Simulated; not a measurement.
# Ti5Sn3: a trial structure relaxed, part 2 of 2

Where does Ti5Sn3 go from the start given, structure reported for this formula (P6_3/mcm, No. 193)?

DFT PBE, scalar-relativistic, plane waves, PAW.

## 4. Full relaxation

input.yaml reads:

```yaml
crystal:
  lattice:
    - [8.0888446022, 0.0, 0.0]
    - [-4.0444223011, 7.0051449128, 0.0]
    - [0.0, 0.0, 5.4379360711]
  atoms:
    - { symbol: Ti, position: [0.3333333333, 0.6666666667, 0.0] }
    - { symbol: Ti, position: [0.6666666667, 0.3333333333, 0.5] }
    - { symbol: Ti, position: [0.6666666667, 0.3333333333, 0.0] }
    - { symbol: Ti, position: [0.3333333333, 0.6666666667, 0.5] }
    - { symbol: Ti, position: [0.2424245251, 0.0, 0.25] }
    - { symbol: Ti, position: [0.2424245251, 0.2424245251, 0.75] }
    - { symbol: Ti, position: [0.0, 0.2424245251, 0.25] }
    - { symbol: Ti, position: [0.7575754749, 0.0, 0.75] }
    - { symbol: Ti, position: [0.7575754749, 0.7575754749, 0.25] }
    - { symbol: Ti, position: [0.0, 0.7575754749, 0.75] }
    - { symbol: Sn, position: [0.6084267398, 0.0, 0.25] }
    - { symbol: Sn, position: [0.6084267398, 0.6084267398, 0.75] }
    - { symbol: Sn, position: [0.0, 0.6084267398, 0.25] }
    - { symbol: Sn, position: [0.3915732602, 0.0, 0.75] }
    - { symbol: Sn, position: [0.3915732602, 0.3915732602, 0.25] }
    - { symbol: Sn, position: [0.0, 0.3915732602, 0.75] }
basis:
  ecutwfc: 420
kpoints:
  mp_grid: { grid: [6, 6, 8] }
hamiltonian:
  xc: pbe
scf:
  occupations: { method: gaussian, width: 0.1 }
output:
  forces: true
  stress: true
  eigenvalues: true
relax:
  adjacent_minimum: "off"
  f_tol: 0.01
  max_steps: 80
  cell: { stress_tol: 0.05 }
```

Run with:

```sh
$ dft run input.yaml --threads 1 --pin off --max-ram 2560MiB --backend cpu --events-out ev --progress --plain --runs-dir out
```

Standard output:

```text
Warning: RAYON_NUM_THREADS=1 ignored (pool sized by the plan → 1); use --threads N
Engine: dft, x86_64-unknown-linux-gnu
Pseudopotentials: kind: paw
Pseudopotential: Ti, paw, valence charge 12, recommended cutoff 420 eV (normal), Ti.paw
Pseudopotential: Sn, paw, valence charge 14, recommended cutoff 420 eV (normal), Sn.paw
Functional definition: PBE
  parameter kappa = 0.804
  parameter beta = 0.06672455060314922
  exchange = pbe_x(kappa = kappa, mu = beta*pi^2/3)
  correlation = pbe_c(beta = beta)
Crystal: 16 atoms, lattice volume = 308.133 Å³
Basis set: ecut = 420 eV, 6013 PW (Γ), exchange–correlation on 120×120×80 points (8 copies of the dense FFT grid, shifted against one another)
Bands: 123, of which v1, the nominal top of the filled ones, is band 102 counted from 1 (101 counted from 0)
Symmetry: 24 space group operations
Space group: P63/mcm (ITA 193), of the structure as read, at distance tolerance 6.8e-5 Å
k-points: 35 of 288
Non-local potential: Ti, projectors of the file, l = 0: 3, l = 1: 2, l = 2: 3, l = 3: 1
Non-local potential: Sn, projectors of the file, l = 0: 2, l = 1: 2, l = 2: 2, l = 3: 2
PAW form: soft (Blöchl's): semilocal exchange-correlation on the pseudo side does not see the compensation charge
PAW one-centre angular grid: Ti, 590 points (default); XC on 64 Gauss nodes
PAW one-centre angular grid: Sn, 590 points (default); XC on 64 Gauss nodes
Initial density: superposition of atomic densities (neutral atoms: chi_scale 0, normalization atom), corrected by the library's trained network
Initial wavefunctions: pseudopotential atomic-orbital guess
Functional: x = pbe(κ = 0.804, μ = 0.2195149727645171), c = pbe(β = 0.06672455060314922)
SCF iter   1: F=—  HF=-61147.571090 eV  |F-HF|=—  |Δ(HF+E_count)|=         —  Δρ=2.89e-3  dr2=3.10e-2  ethr=1.77e-3  ⟨swp⟩=6.0  Hψ=17559  notcnv=0
preconditioner: auto → Kerker (q_TF=auto, 2.547 Å⁻¹)  [metal: Δε(μ)=0.009 eV  Ē_g=12.751 eV  σ=0.100 eV  W_gap=0.05  n_scr=82 (ndim 8)  ℏωp=23.6 eV  f_vac=0.000  D(μ)=12.67/eV (n_scr^D=112)]
SCF iter   2: F=—  HF=-61147.571721 eV  |F-HF|=—  |Δ(HF+E_count)|=   6.31e-4  Δρ=1.46e-3  dr2=6.53e-3  ethr=1.52e-5  ⟨swp⟩=2.0  Hψ=5824  notcnv=0
SCF iter   3: F=—  HF=-61147.571973 eV  |F-HF|=—  |Δ(HF+E_count)|=   2.52e-4  Δρ=4.16e-4  dr2=6.70e-4  ethr=3.20e-6  ⟨swp⟩=2.0  Hψ=4968  notcnv=0
SCF iter   4: F=—  HF=-61147.571944 eV  |F-HF|=—  |Δ(HF+E_count)|=   2.94e-5  Δρ=1.62e-4  dr2=1.48e-4  ethr=3.28e-7  ⟨swp⟩=2.0  Hψ=7079  notcnv=0
SCF iter   5: F=—  HF=-61147.571914 eV  |F-HF|=—  |Δ(HF+E_count)|=   2.93e-5  Δρ=4.46e-5  dr2=1.81e-5  ethr=7.24e-8  ⟨swp⟩=2.5  Hψ=6858  notcnv=0
SCF iter   6: F=—  HF=-61147.571841 eV  |F-HF|=—  |Δ(HF+E_count)|=   7.33e-5  Δρ=1.99e-5  dr2=2.22e-6  ethr=8.87e-9  ⟨swp⟩=2.0  Hψ=4856  notcnv=0
SCF iter   7: F=—  HF=-61147.571841 eV  |F-HF|=—  |Δ(HF+E_count)|=   3.44e-7  Δρ=5.91e-6  dr2=1.67e-7  ethr=1.09e-9  ⟨swp⟩=2.0  Hψ=5076  notcnv=0
SCF iter   8: F=-61147.571841 eV  HF=-61147.571841 eV  |F-HF|=6.63e-9  |Δ(HF+E_count)|=   2.40e-8  Δρ=2.06e-6  dr2=1.40e-8  ethr=4.90e-11  ⟨swp⟩=10.3  Hψ=16217  notcnv=0
SCF 1 converged in 8 iterations: F = -61147.571841 eV  dr2 = 1.40e-8
relax step   1: F+E_penalty+E_count = -61147.57184061 eV  Δ(F+E_penalty+E_count) = +0.000e0 eV  max|allowed force component| = 1.614e-2 eV/Å  Δτ_max = 0.0000 Å  P = -0.125 GPa  Ω = 308.133 Å³  (8 SCF iters, dr2 threshold 1.00e-7 eV, accepted)
[... 14 lines left out ...]
relax step   2: F+E_penalty+E_count = -61147.57220728 eV  Δ(F+E_penalty+E_count) = -3.667e-4 eV  max|allowed force component| = 9.049e-3 eV/Å  Δτ_max = 0.0070 Å  P = +0.200 GPa  Ω = 307.451 Å³  energy of the carried Pulay correction = +1.483e-4 eV  (7 SCF iters, dr2 threshold 2.21e-7 eV, accepted)
[... 11 lines left out ...]
relax step   3: F+E_penalty+E_count = -61147.57330619 eV  Δ(F+E_penalty+E_count) = -1.099e-3 eV  max|allowed force component| = 7.272e-4 eV/Å  Δτ_max = 0.0016 Å  P = -0.027 GPa  Ω = 308.028 Å³  energy of the carried Pulay correction = +2.281e-5 eV  (6 SCF iters, dr2 threshold 3.36e-7 eV, accepted)
[... 11 lines left out ...]
relax step   4: F+E_penalty+E_count = -61147.57325647 eV  Δ(F+E_penalty+E_count) = +4.972e-5 eV  max|allowed force component| = 7.855e-4 eV/Å  Δτ_max = 0.0000 Å  P = -0.027 GPa  Ω = 308.028 Å³  stress off target by 3.62e-2 GPa  SCF on the basis re-selected at this cell (its energy is not comparable with the rows above)  (6 SCF iters)
basis re-selected at this cell: Δ(F+E_penalty+E_count) = +4.972e-5 eV, ΔP = +0.000 GPa vs the last step (what re-selecting the basis moved, of the pressure what is left beyond the Pulay correction that the steps carried, after the strain that the cell walked since its last selection, with what the two solves' SCF thresholds leave and, on support functions, any second-order correction that the steps lacked; it is no measure of the basis error at this ecutwfc). This SCF's stress stands 3.62e-2 GPa from its target on what of the cell is left free (relax.cell.stress_tol is 5.00e-2 GPa) and its largest allowed force component is 7.86e-4 eV/Å (relax.f_tol is 1.00e-2 eV/Å): within both
SCF converged after 6 iterations
Free energy (F): -61147.573256 eV
Harris-Foulkes:  -61147.573256 eV  (|F-HF|=7.28e-12)
Internal energy: -61147.508664 eV  (E = F + TS)
E sigma→0 (E₀):  -61147.540960 eV
Entropy (-TS):   -0.064592 eV (-4.037 meV/atom)
Fermi energy:    13.435532 eV
--- Per-component energies (eV) ---
  E_band       = -1846.341854
  E_kinetic    = 3853.696347
  E_local      = -12926.164966  (includes V_loc(G=0)·N_el)
  E_nonlocal   = -103.014636
  E_hartree    = 6499.562631
  E_xc         = -3272.117578
  E_vxc        = -1800.935311  (∫ρ·V_xc dr)
  E_paw        = -35312.177828  (= ΣΔE_a)
  E_vpaw       = -3869.049963  (= ΣTr[D̂ρ^β])
  E_aug_tail   = 0.001250  (compensation charges beyond the density's cutoff)
  E_ewald      = -19887.293884
  E_smearing   = -0.064592  (= −TS)
  E_closure    = 0.000000  (closes the sum)
  Σ components = -61147.573256   (vs F -61147.573256, Δ=0.00e0)
--- Forces (eV/Å), atoms counted from 1 ---
  atom   1  Ti     0.00000000    -0.00000000    -0.00000000
  atom   2  Ti     0.00000000     0.00000000     0.00000000
  atom   3  Ti     0.00000000     0.00000000     0.00000000
  atom   4  Ti     0.00000000    -0.00000000    -0.00000000
  atom   5  Ti     0.00078551    -0.00000000     0.00000000
  atom   6  Ti     0.00039276     0.00068027     0.00000000
  atom   7  Ti    -0.00039276     0.00068027    -0.00000000
  atom   8  Ti    -0.00078551     0.00000000     0.00000000
  atom   9  Ti    -0.00039276    -0.00068027    -0.00000000
  atom  10  Ti     0.00039276    -0.00068027     0.00000000
  atom  11  Sn    -0.00046810     0.00000000     0.00000000
  atom  12  Sn    -0.00023405    -0.00040538     0.00000000
  atom  13  Sn     0.00023405    -0.00040538     0.00000000
  atom  14  Sn     0.00046810     0.00000000    -0.00000000
  atom  15  Sn     0.00023405     0.00040538    -0.00000000
  atom  16  Sn    -0.00023405     0.00040538    -0.00000000
  max |Σ_I F_I| component: 5.23e-18 eV/Å
--- Stress (GPa, compression-positive) ---
       -0.021720       0.000000       0.000000
        0.000000      -0.021720       0.000000
        0.000000       0.000000      -0.036229
  P = ⅓ Tr σ = -0.0266 GPa (-0.266 kbar)
--- Band table (eV; the first three rows and the last of 35) ---
  k-point 0: bands = ["-43.7983", "-43.7908", "-43.7908", "-43.7851", "-43.7844", "-43.7844", "-43.2932", "-43.2931", "-43.2080", "-43.2080", "-20.1287", "-20.1218", "-20.1006", "-20.0979", "-20.0979", "-20.0794", "-20.0794", "-20.0695", "-20.0695", "-20.0458", "-20.0458", "-20.0233", "-19.9930", "-19.9930", "-19.9823", "-19.9710", "-19.9710", "-19.9452", "-19.7697", "-19.7649", "-19.6375", "-19.6375", "-19.6363", "-19.6363", "-19.5619", "-19.5619", "-19.5616", "-19.5616", "-19.1359", "-19.1352", "-7.5517", "-7.5464", "-7.5464", "-7.5342", "-7.5258", "-7.5232", "-7.5196", "-7.5196", "-7.5184", "-7.5184", "-7.4998", "-7.4998", "-7.4802", "-7.4802", "-7.4749", "-7.4728", "-7.4728", "-7.4662", "-7.4662", "-7.4542", "-7.4462", "-7.4458", "-7.4450", "-7.4450", "-7.4288", "-7.4288", "-7.4225", "-7.4221", "-7.4221", "-7.4144", "3.3554", "5.0215", "5.0215", "6.3801", "6.3801", "7.0046", "8.3399", "9.1856", "9.7359", "10.0964", "10.0964", "10.4884", "10.4884", "10.5745", "10.5745", "11.2179", "11.2179", "12.0003", "12.0003", "12.0864", "12.0864", "12.1157", "12.2301", "12.3341", "12.4374", "12.4374", "12.4430", "12.5083", "12.5562", "12.8484", "13.0154", "13.0154", "13.5905", "13.5905", "13.6602", "13.6602", "13.7374", "13.9062", "14.2630", "14.2630", "14.3098", "14.6557", "14.6557", "14.7338", "14.7338", "15.0168", "15.0168", "15.0204", "15.0204", "15.2827", "15.3655", "15.3699", "15.3699"]
[... 3 lines left out ...]
--- Relaxed structure (3 steps of the walk, 3 accepted, 1 SCFs on fresh bases) ---
  F+E_penalty+E_count = -61147.57325647 eV   max|allowed force component| = 7.855e-4 eV/Å   (the final SCF, on the basis selected at the relaxed cell)
  cell:  # Å, volume = 308.0277 Å³
    - [8.07916892185394, 0.0, -3.844116044575402e-35]
    - [-4.03958446092697, 6.996765527791246, 2.5750694743887544e-36]
    - [-1.2921534735974748e-35, -1.2921534735974743e-35, 5.449111992143273]
  atoms:
    - { symbol: Ti, position: [0.3333333333333333, 0.6666666666666666, 1.3827388612972212e-36] }
    - { symbol: Ti, position: [0.6666666666666666, 0.3333333333333333, 0.49999999999999994] }
    - { symbol: Ti, position: [0.6666666666666666, 0.3333333333333333, -8.423250280648528e-37] }
    - { symbol: Ti, position: [0.3333333333333333, 0.6666666666666666, 0.49999999999999994] }
    - { symbol: Ti, position: [0.24324455998063657, 3.869306723786521e-21, 0.24999999999999997] }
    - { symbol: Ti, position: [0.2432445599806366, 0.24324455998063663, 0.7499999999999999] }
    - { symbol: Ti, position: [2.7755575615628914e-17, 0.24324455998063663, 0.24999999999999997] }
    - { symbol: Ti, position: [0.7567554400193632, 3.86930672378652e-21, 0.7499999999999999] }
    - { symbol: Ti, position: [0.7567554400193632, 0.7567554400193632, 0.24999999999999997] }
    - { symbol: Ti, position: [1.8920683387681748e-36, 0.7567554400193632, 0.7499999999999999] }
    - { symbol: Sn, position: [0.6085958839994842, 3.869306723786521e-21, 0.24999999999999997] }
    - { symbol: Sn, position: [0.608595883999484, 0.608595883999484, 0.7499999999999999] }
    - { symbol: Sn, position: [-5.551115123125783e-17, 0.608595883999484, 0.24999999999999997] }
    - { symbol: Sn, position: [0.39140411600051594, 3.86930672378652e-21, 0.7499999999999999] }
    - { symbol: Sn, position: [0.39140411600051594, 0.39140411600051594, 0.24999999999999997] }
    - { symbol: Sn, position: [1.8920683387681748e-36, 0.39140411600051594, 0.7499999999999999] }
```

Run time: 3.3 min. Hardware: 1 thread of Intel Xeon 6975P-C (Granite Rapids), shared host; peak memory 1.3 GiB.

Step by step:

| step | E - E(step 1) (eV/cell) | largest force component (eV/Å) | pressure (GPa) | volume (Å³) |
| --- | --- | --- | --- | --- |
| 1 | 0.0000 | 0.0161 | -0.13 | 308.13 |
| 2 | -0.0004 | 0.0090 | 0.20 | 307.45 |
| 3 | -0.0015 | 0.0007 | -0.03 | 308.03 |
| 4 | -0.0014 | 0.0008 | -0.03 | 308.03 |

Step 1 is the start. Step 4 repeats the geometry before it on a plane-wave basis chosen anew for that cell, so its energy need not be comparable with the rows above.

|  | before | after | change |
| --- | --- | --- | --- |
| a (Å) | 8.089 | 8.079 | -0.1 % |
| b (Å) | 8.089 | 8.079 | -0.1 % |
| c (Å) | 5.438 | 5.449 | +0.2 % |
| volume (Å³/atom) | 19.26 | 19.25 | 0.0 % |
| shortest distance (Å) | 2.719 | 2.725 | +0.2 % |
| space group (0.01 Å) | P6_3/mcm | P6_3/mcm | same |

Forces and stress were held to the start's 24 operations: a distortion of lower symmetry was not tested.

## 5. Results

This closing draws on all 2 parts. Changes of volume or cell count from the first structure of part 1.

Formation energies count from the elements, computed with the same settings in runs not shown here.

```
                          quantity                                                                       value
                              cell  a = 8.079 Å, b = 8.079 Å, c = 5.449 Å, α = 90.00°, β = 90.00°, γ = 120.00°
                       space group                                                          P6_3/mcm (No. 193)
                            volume                                                               19.25 Å³/atom
                   gap on the mesh                                                                none (metal)
formation energy from the elements                                                              -0.350 eV/atom
```

What this shows: The space group stayed P6_3/mcm, and from the first guess the volume went from 19.13 to 19.25 Å³/atom. With -0.35 eV/atom it lies under the elements, which doesn't yet make it stable against other compounds of them.
